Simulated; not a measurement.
# Ti4HO2: the cost of one run

Computed with an electronic-structure code (DFT PBE, scalar-relativistic, plane waves, PAW, unless a step's input says otherwise).

24 further runs of the same task are left out: 24 set aside as unsound or not needed.

## (1) The system as given

The structure is trigonal, space group P-3m1 (No. 164). The conventional cell has a = 2.919 Å, b = 2.919 Å, c = 4.713 Å, α = 90.00°, β = 90.00°, γ = 120.00°. Around Ti (site symmetry 3m) lie 3 O at 2.14 Å. O (site symmetry -3m) has 6 Ti at 2.14 Å as nearest neighbours.

Coordinates:

```xyz
3
Lattice="2.9194 0.0000 0.0000 -1.4597 2.5283 0.0000 0.0000 0.0000 4.7130" Properties=species:S:1:pos:R:3 pbc="T T T"
Ti    1.4597    0.8428    1.3137
Ti    0.0000    1.6855    3.3993
O     0.0000    0.0000    0.0000
```

Source of the structure: the Crystallography Open Database.

## (7) Setting up the map

Atoms count from 1 in the order of the input.

H is moved along a line over the surface and along the normal, above a rigid substrate.

First coordinate, position of H7 along the long diagonal of the hexagonal surface cell, from above Ti6: 9 values from 0.00 to 4.59 Å, periodic. Second coordinate, height of H7 above the plane of Ti6: 8 values from 0.39 to 3.67 Å.

Nothing else is relaxed. Points are written as (first, second).

(The set-up runs are not shown.)

## (8) Point (1.15 Å, 2.97 Å)

File input.yaml:

```yaml
crystal:
  lattice:
    - [2.9790013127, 0.0, 0.0]
    - [-1.4895006564, 2.5798908147, 0.0]
    - [0.0, 0.0, 24.3283307258]
  atoms:
    - { symbol: Ti, position: [0.3333333333, 0.6666666667, 0.1644173637] }
    - { symbol: O, position: [0.0, 0.0, 0.2169858379] }
    - { symbol: Ti, position: [0.6666666667, 0.3333333333, 0.2695543123] }
    - { symbol: Ti, position: [0.3333333333, 0.6666666667, 0.3629877671] }
    - { symbol: O, position: [0.0, 0.0, 0.4136432573] }
    - { symbol: Ti, position: [0.6666666667, 0.3333333333, 0.4656435681] }
    - { symbol: H, position: [0.8888888889, 0.1111111111, 0.5877234606], spin: 1.0 }
basis:
  ecutwfc: 420
kpoints:
  mp_grid: { grid: [9, 9, 1] }
hamiltonian:
  xc: pbe
scf:
  occupations: { method: gaussian, width: 0.1 }
output:
  forces: true
  eigenvalues: true
  populations: true
magnetization:
  spin_polarized: true
efield:
  axis: 3
  dipole_correction: true
  ramp_width: 0.04
```

Started as:

```bash
dft run input.yaml --threads 2 --pin off --max-ram 6144MiB --backend cpu --events-out ev --progress --plain --runs-dir out
```

**Question.** How long does this run take on 2 threads of Intel Xeon 6975P-C (Granite Rapids), shared host, and how much memory does it need?

About 26 s, with a peak of 0.64 GiB.
